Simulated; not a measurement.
## SbPb: convergence with xc grid

SbPb:

```
Pb Sb
1.0
     0.00000    3.16124    3.16124
     3.16124    0.00000    3.16124
     3.16124    3.16124    0.00000
Pb Sb
1 1
Direct
  0.00881 0.99270 0.99280
  0.48893 0.55916 0.48629
```

The cell comes from a database or a generator and needn't be the stable form of this composition.

The cell isn't the ideal one: atoms moved at random, drawn with an rms of 0.15 Å.

```yaml
Program: an electronic-structure code
Task: convergence study
Functional: PBE
Potentials_or_basis: all-electron LAPW, scalar-relativistic
Cutoff: 224 eV (chosen from the basis error)
Basis_error_allowed: 0.001 eV/atom
k_mesh: 4 × 4 × 4
Occupations: fermi-dirac, width 0.05 eV
Spin: no spin polarisation
```

These are the settings of the first run; the series varies xc grid, with any setting tied to it.

Hardware: 1 thread of Arm Neoverse V2 (shared host).

| xc grid | energy less the tightest run, at zero smearing (meV/atom) | SCF cycles | CPU time (s) | peak memory (GiB) |
| --- | --- | --- | --- | --- |
| 1 | 0.00 | 8 | 20 | 0.33 |
| 2 | 0.00 | 8 | 20 | 0.33 |
| 3 | 0.00 | 8 | 21 | 0.33 |
| 4 | 0.00 | 8 | 22 | 0.33 |

Against the tightest run, the energy stays within 1 meV/atom from 1 on. The tightest run that finished is the yardstick and may itself not be fully converged.

Caveat, for the tightest run too: the k mesh is coarse (spacing up to 0.43 Å⁻¹), so the values aren't converged; the k mesh is thin for a metal, which can move the energy by tens of meV per atom. Spin-orbit coupling is left out, which matters for the levels of Pb, Sb.
